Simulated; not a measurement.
# TiPO4 (Cmcm): energies of magnetic orders, part 2 of 3

Aim: compare the state of TiPO4 (Cmcm) with parallel moments with one other state at the same geometry.

DFT PBE+U (U_eff = 3 eV on Ti 3d), scalar-relativistic, plane waves, PAW. The steps go on from the part before.

### Step 3. Antiferromagnetic, in the cell as typed

Contents of input.yaml:

```yaml
crystal:
  lattice:
    - [2.6544052812, -4.0176905146, 0.0]
    - [2.6544052812, 4.0176905146, 0.0]
    - [0.0, 0.0, 6.6529362087]
  atoms:
    - { symbol: Ti, position: [0.0, 0.0, 0.0], spin: 1.0 }
    - { symbol: Ti, position: [0.0, 0.0, 0.5], spin: -1.0 }
    - { symbol: P, position: [0.6532023839, 0.3467976161, 0.25] }
    - { symbol: P, position: [0.3467976161, 0.6532023839, 0.75] }
    - { symbol: O, position: [0.7853136592, 0.7017616175, 0.25] }
    - { symbol: O, position: [0.2146863408, 0.2982383825, 0.75] }
    - { symbol: O, position: [0.7017616175, 0.7853136592, 0.75] }
    - { symbol: O, position: [0.2982383825, 0.2146863408, 0.25] }
    - { symbol: O, position: [0.7601392599, 0.2398607401, 0.0589331244] }
    - { symbol: O, position: [0.2398607401, 0.7601392599, 0.5589331244] }
    - { symbol: O, position: [0.2398607401, 0.7601392599, 0.9410668756] }
    - { symbol: O, position: [0.7601392599, 0.2398607401, 0.4410668756] }
basis:
  ecutwfc: 420
  ecutrho_ratio: 4
kpoints:
  mp_grid: { grid: [4, 4, 4] }
hamiltonian:
  xc: pbe
  hubbard: { sites: [{ species: Ti, l: d, u_eff: 3.0 }] }
scf:
  occupations: { method: gaussian, width: 0.05 }
  lower_state_search: "off"
output:
  forces: true
  stress: true
  eigenvalues: true
  populations: true
  hubbard: { sites: [{ species: Ti, l: d }] }
magnetization:
  spin_polarized: true
checkpoint:
  read: start.run
  write: ck
  compress: false
  write_wavefunctions: false
  write_every: 100000
```

start.run holds the state that an earlier run reached from these same starting moments.

The run is started by

```sh
> dft run input.yaml --threads 8 --pin off --max-ram 22528MiB --backend cpu --events-out ev --progress --plain --runs-dir out
```

Standard output:

```text
Warning: RAYON_NUM_THREADS=8 ignored (pool sized by the plan → 8); use --threads N
Ti: projections on atomic orbitals take those of the free atom [Ne] 3s2 3p6 3d2 4s2, of charge +0.00 (hamiltonian.pseudopotentials.projection_atoms); the dataset's partial waves leave at most 4.1e-7 of an orbital's norm unspanned inside its sphere
P: projections on atomic orbitals take those of the free atom [Ne] 3s2 3p3, of charge +0.00 (hamiltonian.pseudopotentials.projection_atoms); the dataset's partial waves leave at most 1.0e-7 of an orbital's norm unspanned inside its sphere
O: projections on atomic orbitals take those of the free atom [He] 2s2 2p4, of charge +0.00 (hamiltonian.pseudopotentials.projection_atoms); the dataset's partial waves leave at most 1.9e-8 of an orbital's norm unspanned inside its sphere
Engine: dft, x86_64-unknown-linux-gnu
Pseudopotentials: kind: paw
Pseudopotential: Ti, paw, valence charge 12, recommended cutoff 420 eV (normal), Ti.paw
Pseudopotential: P, paw, valence charge 5, recommended cutoff 420 eV (normal), P.paw
Pseudopotential: O, paw, valence charge 6, recommended cutoff 420 eV (normal), O.paw
Functional definition: PBE
  parameter kappa = 0.804
  parameter beta = 0.06672455060314922
  exchange = pbe_x(kappa = kappa, mu = beta*pi^2/3)
  correlation = pbe_c(beta = beta)
Crystal: 12 atoms, lattice volume = 141.902 Å³
Basis set: ecut = 420 eV, 2759 PW (Γ), exchange–correlation on 72×72×90 points (8 copies of the dense FFT grid, shifted against one another)
Bands: 54, of which v1, the nominal top of the filled ones, is band 41 counted from 1 (40 counted from 0)
Symmetry: 4 space group operations
Space group: C2/m (ITA 12), of the structure as read, at distance tolerance 5.2e-5 Å
Magnetic group: BNS 63.463 (UNI 561), of the structure as read, at distance tolerance 5.2e-5 Å
k-points: 24 of 64
Non-local potential: Ti, projectors of the file, l = 0: 3, l = 1: 2, l = 2: 3, l = 3: 1
Non-local potential: P, projectors of the file, l = 0: 2, l = 1: 2, l = 2: 2
Non-local potential: O, projectors of the file, l = 0: 2, l = 1: 2, l = 2: 1
PAW form: soft (Blöchl's): semilocal exchange-correlation on the pseudo side does not see the compensation charge
PAW one-centre angular grid: Ti, 590 points (default); XC on 64 Gauss nodes
PAW one-centre angular grid: P, 110 points (default); XC on 64 Gauss nodes
PAW one-centre angular grid: O, 110 points (default); XC on 64 Gauss nodes
Initial density: read from a saved state, or passed on in memory by an earlier SCF of this step, an earlier step, the calling program or the single point that the run made first
Stability of the state it starts from, as read at its close in the collinear treatment: not read negative (Ritz values of 1 − χ₀K, real part plus size of imaginary part, from 0.15 to 0.17, by its mixing steps under the symmetry group of the SCF that read it); its run was given moments
Starting moments: Σ|m| = 2 μB on 2 of 12 sites; this step starts from the density that it was given
Initial wavefunctions: pseudopotential atomic-orbital guess
Functional: x = pbe(κ = 0.804, μ = 0.2195149727645171), c = pbe(β = 0.06672455060314922)
iter 1 solved again at ethr=4.84e-7 eV; its pass at ethr=3.10e-3 eV (dr2=3.97e-4 eV) is discarded
SCF iter   1: F=—  HF=-11057.016880 eV  |F-HF|=—  |Δ(HF+E_count)|=         —  Δρ=1.27e-5 (↑1.27e-5 ↓1.27e-5)  dr2=4.89e-7  dr2_m=1.00e-8  M=0.000 μB ∫|m|=2.153 μB  β_m=0.30  ethr=4.84e-7  ⟨swp⟩=3.8  Hψ=20081  notcnv=0
eigensolver tolerance schedule: the retry pair's looser diagonalisation over-reported the residual by 811.26 of it (diagonalisation noise at 0.15 of the residual, at the tolerance the schedule requests for it); recorded, not acted on — ethr = c·dr2/N_el stays at c = 1.0e-1
preconditioner: auto → Resta (q_TF=auto, 2.490 Å⁻¹)  ε∞=4.8  [insulator: Δε(μ)=2.700 eV  Ē_g=13.037 eV  σ=0.050 eV  W_gap=1.00  n_scr=36 (ndim 8)  ℏωp=25.3 eV  f_vac=0.089  D(μ)=0.00/eV (n_scr^D=0)  ε∞_Penn≈4.8]
spin=Collinear: Resta preconditioning applied to the charge; magnetization (m = ρ↑ − ρ↓) channel mixes plain (no charge-response kernel on spin).
SCF iter   2: F=—  HF=-11057.016881 eV  |F-HF|=—  |Δ(HF+E_count)|=   7.01e-7  Δρ=7.95e-6 (↑7.94e-6 ↓7.95e-6)  dr2=1.09e-7  dr2_m=5.20e-9  M=0.000 μB ∫|m|=2.153 μB  β_m=0.42  ethr=5.96e-10  ⟨swp⟩=3.0  Hψ=4688  notcnv=0
SCF iter   3: F=-11057.016881 eV  HF=-11057.016881 eV  |F-HF|=6.55e-8  |Δ(HF+E_count)|=   2.12e-7  Δρ=3.78e-6 (↑3.78e-6 ↓3.78e-6)  dr2=3.06e-8  dr2_m=1.54e-9  M=0.000 μB ∫|m|=2.153 μB  ethr=1.22e-10  ⟨swp⟩=8.6  Hψ=9485  notcnv=0
SCF 1 converged in 3 iterations: F = -11057.016881 eV  dr2 = 3.06e-8
SCF converged after 3 iterations
Magnetization: 0.0000 μB (41.0000 up, 41.0000 down)
Absolute magnetization: 2.1285 μB (∫|ρ↑−ρ↓|, with the PAW one-centre terms)
Spin contamination: 0.9939 ħ² per cell (⟨S²⟩ above its minimum at these occupations)
Per-site moments (μB) at R_I (Å): [(0.7019736873720677, 0.8113246822070527), (-0.7019737643143827, 0.8113246822070527), (9.092790360760365e-9, 0.632914884957145), (9.09279034681424e-9, 0.632914884957145), (-1.3918180752213447e-8, 0.6487191013189254), (-1.3918180680413646e-8, 0.6487191013189252), (-1.3918180835884841e-8, 0.6487191013189254), (-1.3918180730165698e-8, 0.6487191013189252), (-0.008238725950721826, 0.632914884957145), (0.008238773548904774, 0.6329148849571452), (-0.008238725950721747, 0.632914884957145), (0.008238773548904831, 0.6329148849571451)]
Free energy (F): -11057.016881 eV
Harris-Foulkes:  -11057.016881 eV  (|F-HF|=6.55e-8)
Internal energy: -11057.016881 eV  (E = F + TS)
E sigma→0 (E₀):  -11057.016881 eV
Fermi energy:    7.955690 eV
--- Per-component energies (eV) ---
  E_band       = -603.967288
  E_kinetic    = 2112.299104
  E_local      = -5623.070929  (includes V_loc(G=0)·N_el)
  E_nonlocal   = 458.366956
  E_hartree    = 2107.605338
  E_xc         = -912.836338
  E_vxc        = -1124.494903  (∫ρ·V_xc dr)
  E_hubbard    = 3.030200  (on-site DFT+U / exact-exchange correction)
  E_vhub       = -0.464892  (the Hubbard potential's part of the band-sum identity)
  E_paw        = -4499.373856  (= ΣΔE_a)
  E_vpaw       = -641.838940  (= ΣTr[D̂ρ^β])
  E_aug_tail   = 0.020370  (compensation charges beyond the density's cutoff)
  E_ewald      = -4703.057726
  E_smearing   = -0.000000  (= −TS)
  E_closure    = 0.000000  (closes the sum)
  Σ components = -11057.016881   (vs F -11057.016881, Δ=0.00e0)
--- Forces (eV/Å), atoms counted from 1 ---
  atom   1  Ti     0.00000000     0.00000000     0.00000000
  atom   2  Ti     0.00000000     0.00000000     0.00000000
  atom   3  P      0.00000000    -0.01697075    -0.00000181
  atom   4  P      0.00000000     0.01697075     0.00000181
  atom   5  O     -0.03469126    -0.00369871    -0.00000119
  atom   6  O      0.03469126     0.00369871     0.00000119
  atom   7  O     -0.03469126     0.00369871     0.00000119
  atom   8  O      0.03469126    -0.00369871    -0.00000119
  atom   9  O      0.00000000     0.01239259    -0.00994991
  atom  10  O      0.00000000    -0.01238830    -0.00995003
  atom  11  O      0.00000000    -0.01239259     0.00994991
  atom  12  O      0.00000000     0.01238830     0.00995003
  max |Σ_I F_I| component: 0.00e0 eV/Å
--- Stress (GPa, compression-positive) ---
        0.315316       0.000000       0.000000
        0.000000       0.085238      -0.000002
        0.000000      -0.000003      -0.661874
  P = ⅓ Tr σ = -0.0871 GPa (-0.871 kbar)
--- Band table (eV; the first three rows and the last of 48) ---
[... 4 lines left out ...]
Occupation matrices written to <dir>
--- Löwdin populations: 12 sites ---
  site symbol       q [e]    m [muB]
     0     Ti     10.5489     1.0080
     1     Ti     10.5489    -1.0080
     2      P      2.8403     0.0000
     3      P      2.8403     0.0000
     4      O      6.8001    -0.0000
     5      O      6.8001    -0.0000
     6      O      6.8001    -0.0000
     7      O      6.8001    -0.0000
     8      O      6.7805    -0.0119
     9      O      6.7805     0.0119
    10      O      6.7805    -0.0119
    11      O      6.7805     0.0119
  spilling = 0.010966 (of n_electrons = 82.000000)
--- Occupation matrices: 2 shells (run DFT+U table (all-electron-ortho-atomic); ε = 8.56e-3) ---
  Ti0 d_3D: site group C2h (2/m)
  Ti0 d_3D up     Tr n = 1.5879  λ = 0.095 0.110 0.163 0.232 0.988  [yz 0.77 Ag(1.00) | xy 0.89 Bg(1.00) | xz 0.89 Bg(1.00) | x2-y2 0.55 Ag(1.00) | z2 0.73 Ag(1.00)]
  Ti0 d_3D dn     Tr n = 0.5872  λ = 0.038 0.085 0.095 0.153 0.215  [z2 0.75 Ag(1.00) | yz 0.77 Ag(1.00) | xy 0.92 Bg(1.00) | xz 0.92 Bg(1.00) | x2-y2 0.57 Ag(1.00)]
  Ti1 d_3D: site group C2h (2/m)
  Ti1 d_3D up     Tr n = 0.5872  λ = 0.038 0.085 0.095 0.153 0.215  [z2 0.75 Ag(1.00) | yz 0.77 Ag(1.00) | xy 0.92 Bg(1.00) | xz 0.92 Bg(1.00) | x2-y2 0.57 Ag(1.00)]
  Ti1 d_3D dn     Tr n = 1.5879  λ = 0.095 0.110 0.163 0.232 0.988  [yz 0.77 Ag(1.00) | xy 0.89 Bg(1.00) | xz 0.89 Bg(1.00) | x2-y2 0.55 Ag(1.00) | z2 0.73 Ag(1.00)]
  Tr n, λ and their labels are of the run-group-symmetrised matrices; stabiliser: 8 of 16 elements of G0×{1,Θ} (closed), max defect 9.1e-6 at τ = 1.8e-3
```

It took 7 s on 8 threads of Intel Xeon at 2.70GHz, shared host; peak memory 0.96 GiB.

Result: volume 11.825 Å³/atom, pressure -0.09 GPa, mesh gap 2.70 eV, moments in the atoms' spheres Ti 0.70, -0.70 μB.

In this order, neighbours among magnetic atoms: 0 of 2 parallel, 6 of 6 parallel (shell by shell, nearest first).

### Step 4. Comparison

```csv
order,above the lowest (meV/atom),largest moment (μB),pressure (GPa),gap on the mesh (eV),order kept
ferromagnetic,1.7,0.71,0.0,2.57,yes
"antiferromagnetic, in the cell as typed",0.0,0.70,-0.1,2.70,yes
```

The first row is the run of the earlier session that started with parallel moments (-921.4164 eV/atom).

The work goes on in this order: antiferromagnetic, in the cell as typed, the lowest.

(Part 2 of 3 ends here.)
